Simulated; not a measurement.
Here is a calculation.

File input.yaml:

```yaml
crystal:
  lattice:
    - [2.842, 0.0, 0.0]
    - [0.0, 2.842, 0.0]
    - [0.0, 0.0, 26.427]
  atoms:
    - { symbol: Rh, position: [0.5, 0.5, 0.2838006584] }
    - { symbol: Nb, position: [0.0, 0.0, 0.3558671056] }
    - { symbol: Rh, position: [0.5, 0.5, 0.4279335528] }
    - { symbol: Nb, position: [0.0, 0.0, 0.5] }
    - { symbol: Rh, position: [0.5, 0.5, 0.5720664472] }
    - { symbol: Nb, position: [0.0, 0.0, 0.6441328944] }
    - { symbol: Rh, position: [0.5, 0.5, 0.7161993416] }
hamiltonian:
  xc: pbe
  pseudopotentials: { kind: paw }
kpoints:
  mp_grid: { grid: [9, 9, 1] }
scf:
  occupations: { method: fermi_dirac, width: 0.05 }
output:
  forces: true
  eigenvalues: true
efield:
  axis: 3
  dipole_correction: true
  ramp_width: 0.04
```

Potentials or basis: built-in PAW.

Command:

```sh
$ dft run input.yaml --threads 4 --pin off --max-ram 11264MiB --backend cpu --events-out ev --progress --plain --runs-dir out
```

Question: What does it give for the dipole across the slab?

Answer: 0.000 e·Å.

Question: What does it give for the band gap on the k mesh?

Answer: None (metal or under the smearing width).

Question: Predict the largest force.

Answer: 1.077 eV/Å.

Forces in eV/Å, atoms in the order of the input:
```
Rh   0.000  0.000  0.668
Nb   0.000  0.000 -1.077
Rh   0.000  0.000  0.086
Nb   0.000  0.000  0.000
Rh   0.000  0.000 -0.086
Nb   0.000  0.000  1.077
Rh   0.000  0.000 -0.668
```

Run time: the PBE single point behind this (7 atoms in its input) took 5.8 s (wall time) on 4 threads of Arm Neoverse V1, with a peak memory of 0.64 GiB. The host was shared with other jobs. The program was a development build.
